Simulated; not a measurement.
# Sc: energy and stress against strain, part 2 of 2

This session takes Sc and sets out to see how energy and stress answer to the strain pattern (1, 0, 0, 0, 0, 0).

DFT PBEsol, scalar-relativistic, plane waves, PAW. Earlier steps stand in the parts before.

### Step 9. Point ε = -0.1125

input.yaml

```yaml
crystal:
  lattice:
    - [0.0, 2.2705, 2.2705]
    - [2.01506875, 0.0, 2.2705]
    - [2.01506875, 2.2705, 0.0]
  atoms:
    - { symbol: Sc, position: [0.0, 0.0, 0.0] }
basis:
  ecutwfc: 420
kpoints:
  mp_grid: { grid: [18, 18, 18] }
hamiltonian:
  xc: pbesol
scf:
  occupations: { method: gaussian, width: 0.15 }
output:
  forces: true
  stress: true
  eigenvalues: true
```

Launch:

```
> dft run input.yaml --threads 1 --pin off --max-ram 2560MiB --backend cpu --events-out ev --progress --plain --runs-dir out
```

The log of the run (excerpt; [...] marks lines left out):

```text
Warning: RAYON_NUM_THREADS=1 ignored (pool sized by the plan → 1); use --threads N
[...]
Pseudopotentials: kind: paw
Pseudopotential: Sc, paw, valence charge 11, recommended cutoff 420 eV (normal), Sc.paw
Functional definition: PBEsol
[...]
Crystal: 1 atoms, lattice volume = 20.776 Å³
Basis set: ecut = 420 eV, 395 PW (Γ), exchange–correlation on 48×48×48 points (8 copies of the dense FFT grid, shifted against one another)
Bands: 10, of which v1, the nominal top of the filled ones, is band 6 counted from 1 (5 counted from 0)
Symmetry: 16 space group operations
Space group: I4/mmm (ITA 139), of the structure as read, at distance tolerance 2.7e-5 Å
k-points: 480 of 5832
[...]
SCF iter   1: F=—  HF=-2111.248019 eV  |F-HF|=—  |Δ(HF+E_count)|=         —  Δρ=4.14e-3  dr2=1.90e-3  ethr=1.77e-3  ⟨swp⟩=4.1  Hψ=24001  notcnv=0
[...]
SCF iter   6: F=-2111.247322 eV  HF=-2111.247322 eV  |F-HF|=5.91e-12  |Δ(HF+E_count)|=  3.77e-10  Δρ=5.41e-7  dr2=4.23e-11  ethr=1.37e-11  ⟨swp⟩=1.2  Hψ=12930  notcnv=0
[...]
SCF converged after 6 iterations
Free energy (F): -2111.247322 eV
[...]
E sigma→0 (E₀):  -2111.238556 eV
Entropy (-TS):   -0.017532 eV (-17.532 meV/atom)
Fermi energy:    11.319402 eV
[...]
--- Forces (eV/Å), atoms counted from 1 ---
  atom   1  Sc     0.00000000     0.00000000     0.00000000
[...]
--- Stress (GPa, compression-positive) ---
       10.559216      -0.000000       0.000000
       -0.000000       7.369763      -0.000000
        0.000000      -0.000000       7.369763
  P = ⅓ Tr σ = 8.4329 GPa (84.329 kbar)
--- Band table (eV; the first three rows and the last of 480) ---
  k-point 0: bands = ["-37.4921", "-15.8565", "-15.8565", "-15.8530", "5.8380", "12.8970", "12.8970", "13.7232", "14.2472", "15.2222"]
[...]
```

Wall time 5.1 s (1 thread of Arm Neoverse V1, shared host); peak memory 0.37 GiB.

### Step 10. ε = 0.0750

input.yaml: that of step 9 with these lines changed.

```diff
@@ -3,4 +3,4 @@
     - [0.0, 2.2705, 2.2705]
-    - [2.01506875, 0.0, 2.2705]
-    - [2.01506875, 2.2705, 0.0]
+    - [2.4407875, 0.0, 2.2705]
+    - [2.4407875, 2.2705, 0.0]
   atoms:
@@ -19 +19,5 @@
   eigenvalues: true
+  write_density: true
+  write_potential: true
+  elf: true
+  volumetric_format: npy
```

Launch:

```
> dft run input.yaml --threads 1 --pin off --max-ram 2560MiB --backend cpu --events-out ev --progress --plain --runs-dir out
```

The log of the run (excerpt; [...] marks lines left out):

```text
[...]
SCF converged after 6 iterations
Free energy (F): -2111.308696 eV
[...]
E sigma→0 (E₀):  -2111.296895 eV
Entropy (-TS):   -0.023600 eV (-23.600 meV/atom)
Fermi energy:    8.974749 eV
[...]
--- Forces (eV/Å), atoms counted from 1 ---
  atom   1  Sc     0.00000000     0.00000000     0.00000000
[...]
--- Stress (GPa, compression-positive) ---
       -4.653703      -0.000000       0.000000
       -0.000000      -2.337443      -0.000000
        0.000000       0.000000      -2.337443
  P = ⅓ Tr σ = -3.1095 GPa (-31.095 kbar)
--- Band table (eV; the first three rows and the last of 480) ---
  k-point 0: bands = ["-40.3126", "-18.8242", "-18.8242", "-18.8217", "3.8263", "10.2183", "10.6992", "10.6992", "11.5611", "12.1179"]
[...]
```

It took 8.3 s on 1 thread of Arm Neoverse V1, shared host; peak memory 0.39 GiB.

Axes a, b and c in the maps are those of this run's conventional cell (a, b, c = 3.211, 3.211, 4.882 Å).

Density in a lattice plane of the grid's cell (edges 3.21 and 4.88 Å, at 0.000 of the third edge), which holds Sc.

Values in e/Å³, 12 rows by 8 columns:
```
5.70 3.57 0.61 0.14 0.11 0.14 0.61 3.57
1.13 0.64 0.20 0.12 0.12 0.12 0.20 0.64
0.16 0.14 0.12 0.12 0.12 0.12 0.12 0.14
0.11 0.11 0.11 0.11 0.12 0.11 0.11 0.11
0.10 0.11 0.11 0.11 0.11 0.11 0.11 0.11
0.10 0.10 0.11 0.11 0.11 0.11 0.11 0.10
0.10 0.11 0.11 0.11 0.11 0.11 0.11 0.11
0.11 0.11 0.11 0.11 0.12 0.11 0.11 0.11
0.16 0.14 0.12 0.12 0.12 0.12 0.12 0.14
1.13 0.64 0.20 0.12 0.12 0.12 0.20 0.64
5.70 3.57 0.61 0.14 0.11 0.14 0.61 3.57
7.42 5.85 1.08 0.15 0.11 0.15 1.08 5.85
```
Columns run along the first of these edges and rows up along the second, over one cell in 8 and 12 even steps from the bottom left corner. Atoms in the plane (fractional): Sc at (0.00, 0.00).

ELF in the same plane.

Values, 12 rows by 8 columns:
```
0.58 0.74 0.38 0.11 0.30 0.11 0.38 0.74
0.52 0.37 0.11 0.29 0.56 0.29 0.11 0.37
0.10 0.12 0.26 0.55 0.67 0.55 0.26 0.12
0.44 0.46 0.52 0.55 0.56 0.55 0.52 0.46
0.71 0.66 0.53 0.37 0.30 0.37 0.53 0.66
0.75 0.69 0.49 0.27 0.19 0.27 0.49 0.69
0.71 0.66 0.53 0.37 0.30 0.37 0.53 0.66
0.44 0.46 0.52 0.55 0.56 0.55 0.52 0.46
0.10 0.12 0.26 0.55 0.67 0.55 0.26 0.12
0.52 0.37 0.11 0.29 0.56 0.29 0.11 0.37
0.58 0.74 0.38 0.11 0.30 0.11 0.38 0.74
0.01 0.60 0.57 0.07 0.19 0.07 0.57 0.60
```
Columns run along the first of these edges and rows up along the second, over one cell in 8 and 12 even steps from the bottom left corner. Atoms in the plane (fractional): Sc at (0.00, 0.00).

Both are smooth fields of the valence electrons: close to the nuclei they are not physical.

Outside the cores ELF peaks at 0.75 between the atoms, 2.3 Å from Sc.

### Step 11. ε = -0.0375

input.yaml

```yaml
crystal:
  lattice:
    - [0.0, 2.2705, 2.2705]
    - [2.18535625, 0.0, 2.2705]
    - [2.18535625, 2.2705, 0.0]
  atoms:
    - { symbol: Sc, position: [0.0, 0.0, 0.0] }
basis:
  ecutwfc: 420
kpoints:
  mp_grid: { grid: [18, 18, 18] }
hamiltonian:
  xc: pbesol
scf:
  occupations: { method: gaussian, width: 0.15 }
output:
  forces: true
  stress: true
  eigenvalues: true
```

Launch:

```
> dft run input.yaml --threads 1 --pin off --max-ram 2560MiB --backend cpu --events-out ev --progress --plain --runs-dir out
```

The log of the run (excerpt; [...] marks lines left out):

```text
Warning: RAYON_NUM_THREADS=1 ignored (pool sized by the plan → 1); use --threads N
[...]
[... 3 set-up lines as earlier in the session ...]
[...]
Crystal: 1 atoms, lattice volume = 22.532 Å³
Basis set: ecut = 420 eV, 443 PW (Γ), exchange–correlation on 48×48×48 points (8 copies of the dense FFT grid, shifted against one another)
Bands: 10, of which v1, the nominal top of the filled ones, is band 6 counted from 1 (5 counted from 0)
[... 1 set-up line as earlier in the session ...]
Space group: I4/mmm (ITA 139), of the structure as read, at distance tolerance 2.8e-5 Å
k-points: 480 of 5832
[...]
SCF iter   1: F=—  HF=-2111.323068 eV  |F-HF|=—  |Δ(HF+E_count)|=         —  Δρ=3.67e-3  dr2=2.04e-3  ethr=1.77e-3  ⟨swp⟩=4.2  Hψ=23947  notcnv=0
[...]
SCF iter   6: F=-2111.322050 eV  HF=-2111.322050 eV  |F-HF|=2.27e-12  |Δ(HF+E_count)|=  5.01e-10  Δρ=2.62e-7  dr2=4.61e-12  ethr=1.46e-11  ⟨swp⟩=1.2  Hψ=14807  notcnv=0
[...]
SCF converged after 6 iterations
Free energy (F): -2111.322050 eV
[...]
E sigma→0 (E₀):  -2111.312352 eV
Entropy (-TS):   -0.019396 eV (-19.396 meV/atom)
Fermi energy:    10.277199 eV
[...]
--- Forces (eV/Å), atoms counted from 1 ---
  atom   1  Sc     0.00000000     0.00000000    -0.00000000
[...]
--- Stress (GPa, compression-positive) ---
        3.419552      -0.000000       0.000000
       -0.000000       2.335006       0.000000
        0.000000      -0.000000       2.335006
  P = ⅓ Tr σ = 2.6965 GPa (26.965 kbar)
--- Band table (eV; the first three rows and the last of 480) ---
  k-point 0: bands = ["-38.7102", "-17.1514", "-17.1514", "-17.1512", "4.9224", "11.8950", "11.8950", "12.1577", "13.3709", "13.6831"]
[...]
```

Run time: 5.2 s. Hardware: 1 thread of Arm Neoverse V1, shared host; peak memory 0.38 GiB.

### Step 12. At ε = 0.1312

input.yaml: that of step 11 with these lines changed.

```diff
@@ -3,4 +3,4 @@
     - [0.0, 2.2705, 2.2705]
-    - [2.18535625, 0.0, 2.2705]
-    - [2.18535625, 2.2705, 0.0]
+    - [2.5683896, 0.0, 2.2705]
+    - [2.5683896, 2.2705, 0.0]
   atoms:
@@ -19 +19,5 @@
   eigenvalues: true
+  write_density: true
+  write_potential: true
+  elf: true
+  volumetric_format: npy
```

Launch:

```
> dft run input.yaml --threads 1 --pin off --max-ram 2560MiB --backend cpu --events-out ev --progress --plain --runs-dir out
```

The log of the run (excerpt; [...] marks lines left out):

```text
Warning: RAYON_NUM_THREADS=1 ignored (pool sized by the plan → 1); use --threads N
[...]
[... 3 set-up lines as earlier in the session ...]
[...]
Crystal: 1 atoms, lattice volume = 26.481 Å³
Basis set: ecut = 420 eV, 533 PW (Γ), exchange–correlation on 48×48×48 points (8 copies of the dense FFT grid, shifted against one another)
Bands: 10, of which v1, the nominal top of the filled ones, is band 6 counted from 1 (5 counted from 0)
[... 1 set-up line as earlier in the session ...]
Space group: I4/mmm (ITA 139), of the structure as read, at distance tolerance 3.0e-5 Å
k-points: 480 of 5832
[...]
SCF iter   1: F=—  HF=-2111.258046 eV  |F-HF|=—  |Δ(HF+E_count)|=         —  Δρ=3.28e-3  dr2=2.37e-3  ethr=1.77e-3  ⟨swp⟩=4.1  Hψ=23927  notcnv=0
[...]
SCF iter   6: F=-2111.256862 eV  HF=-2111.256862 eV  |F-HF|=2.27e-12  |Δ(HF+E_count)|=  9.32e-10  Δρ=2.50e-7  dr2=1.12e-11  ethr=1.36e-11  ⟨swp⟩=3.7  Hψ=20357  notcnv=0
[...]
SCF converged after 6 iterations
Free energy (F): -2111.256862 eV
[...]
E sigma→0 (E₀):  -2111.243854 eV
Entropy (-TS):   -0.026016 eV (-26.016 meV/atom)
Fermi energy:    8.413523 eV
[...]
--- Forces (eV/Å), atoms counted from 1 ---
  atom   1  Sc     0.00000000     0.00000000    -0.00000000
[...]
--- Stress (GPa, compression-positive) ---
       -7.885398      -0.000000       0.000000
       -0.000000      -3.817908      -0.000000
        0.000000       0.000000      -3.817908
  P = ⅓ Tr σ = -5.1737 GPa (-51.737 kbar)
--- Band table (eV; the first three rows and the last of 480) ---
  k-point 0: bands = ["-41.0266", "-19.5598", "-19.5598", "-19.5549", "3.3750", "9.3939", "10.1922", "10.1922", "10.6141", "11.5221"]
[...]
```

It took 8.1 s on 1 thread of Arm Neoverse V1, shared host; peak memory 0.4 GiB.

Axes a, b and c in the maps are those of this run's conventional cell (a, b, c = 3.211, 3.211, 5.137 Å).

Density in a lattice plane of the grid's cell (edges 3.21 and 5.14 Å, at 0.000 of the third edge), which holds Sc.

Ten even steps from '0' (0.10 e/Å³) to '9' (7.41 e/Å³):
```
9863100000001368
5531000000000135
1100000000000001
0000000000000000
0000000000000000
0000000000000000
0000000000000000
0000000000000000
0000000000000000
0000000000000000
0000000000000000
0000000000000000
0000000000000000
0000000000000000
0000000000000000
0000000000000000
1100000000000001
5531000000000135
9863100000001368
9974100000001479
```
Columns run along the first of these edges and rows up along the second, over one cell in 16 and 20 even steps from the bottom left corner. Atoms in the plane (fractional): Sc at (0.00, 0.00).

ELF in the same plane.

Ten even steps from '0' (0.01) to '9' (0.75):
```
3599610121016995
9998311343113799
7753113565311357
2211135787531112
1112357888753211
3445677888776544
7777776666677777
9887765444567788
9987643222346789
9987643222346789
9987643222346789
9887765444567788
7777776666677777
3445677888776544
1112357888753211
2211135787531112
7753113565311357
9997311343113899
3599610121016995
0279720121027972
```
Columns run along the first of these edges and rows up along the second, over one cell in 16 and 20 even steps from the bottom left corner. Atoms in the plane (fractional): Sc at (0.00, 0.00).

Both are smooth fields of the valence electrons: close to the nuclei they are not physical.

Outside the cores ELF peaks at 0.74 between the atoms, 2.3 Å from Sc.

### Step 13. All points together

All points in order; energies are free energies above the reference cell:

| ε | ΔE (meV/atom) | stress on the pattern (GPa) | pressure (GPa) |
| --- | --- | --- | --- |
| -0.1500 | 155.1 | -15.05 | 12.2 |
| -0.1125 | 85.2 | -10.56 | 8.4 |
| -0.0750 | 38.1 | -6.73 | 5.3 |
| -0.0375 | 10.5 | -3.42 | 2.7 |
| 0.0000 | 0.0 | -0.46 | 0.5 |
| 0.0375 | 4.9 | 2.22 | -1.5 |
| 0.0750 | 23.9 | 4.65 | -3.1 |
| 0.1125 | 55.5 | 6.87 | -4.5 |
| 0.1312 | 75.7 | 7.89 | -5.2 |
| 0.1500 | 98.7 | 8.84 | -5.8 |

### Step 14. Results

This closing draws on all 2 parts.

```
                                  quantity   value
slope of the stress at ε = 0, over ±0.0375  75 GPa
```

What this shows: From the stress slope, C11 is about 75 GPa with the ions clamped. The step is wide, so higher orders mix in. No sampled point lies below the undisturbed cell. Compression costs more than tension: 155.1 against 98.7 meV/atom at the ends.
